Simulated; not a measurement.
A run of the program is set up as follows.

input.yaml

```yaml
crystal:
  lattice:
    - [4.04, 0.0, 0.0]
    - [-2.02, 3.4987426313, 0.0]
    - [0.0, 0.0, 6.75]
  atoms:
    - { symbol: I, position: [0.6666666667, 0.3333333333, 0.75] }
    - { symbol: I, position: [0.3333333333, 0.6666666667, 0.25] }
    - { symbol: Fe, position: [0.0, 0.0, 0.0], spin: 3.0 }
hamiltonian:
  xc: revpbe
  pseudopotentials: { kind: paw }
magnetization:
  spin_polarized: true
kpoints:
  mp_grid: { grid: [8, 8, 4] }
  band_path:
    path:
      - [[0.0, 0.0, 0.0], [0.5, 0.0, 0.0], [0.3333333333, 0.3333333333, 0.0], [0.0, 0.0, 0.0], [0.0, 0.0, 0.5], [0.5, 0.0, 0.5], [0.3333333333, 0.3333333333, 0.5], [0.0, 0.0, 0.5]]
      - [[0.5, 0.0, 0.5], [0.5, 0.0, 0.0]]
      - [[0.3333333333, 0.3333333333, 0.0], [0.3333333333, 0.3333333333, 0.5]]
    npoints: 14
scf:
  occupations: { method: fermi_dirac, width: 0.05 }
  n_extra_bands: 7
output:
  forces: true
  stress: true
  eigenvalues: true
  fatbands: false
```

Potentials or basis: built-in PAW.

Run with:

```sh
$ dft run input.yaml --threads 2 --pin off --max-ram 5120MiB --backend cpu --events-out ev --progress --plain --runs-dir out
```

Problem. Estimate the absolute moment.

Solution. 4.02 μB per cell.

Problem. What does it give for the band gap on the k mesh?

Solution. None (metal or under the smearing width).

Problem. Estimate the net moment.

Solution. 4.00 μB per cell.

Stress tensor (GPa, compression positive):
```
 0.49  0.13 -0.05
 0.13  0.34 -0.03
-0.05 -0.03  0.06
```

Caveat: spin-orbit coupling is left out, which moves the levels of the heavy elements; this functional lacks dispersion, which binds the layers, so the pressure and a relaxed spacing across them are unreliable; semilocal functionals often make such compounds metallic where correlation or magnetic order opens a gap, which also shifts bond lengths; the PAW data sets come from PBE, with cores solved anew for the run's functional, which leaves a small shift of forces and pressure.

Timing: the revPBE band structure behind this (3 atoms in its input) took 91 s (wall time) on 2 threads of Arm Neoverse V2, with a peak memory of 1.2 GiB. The host was shared, so the time is rough. The program was a development build.
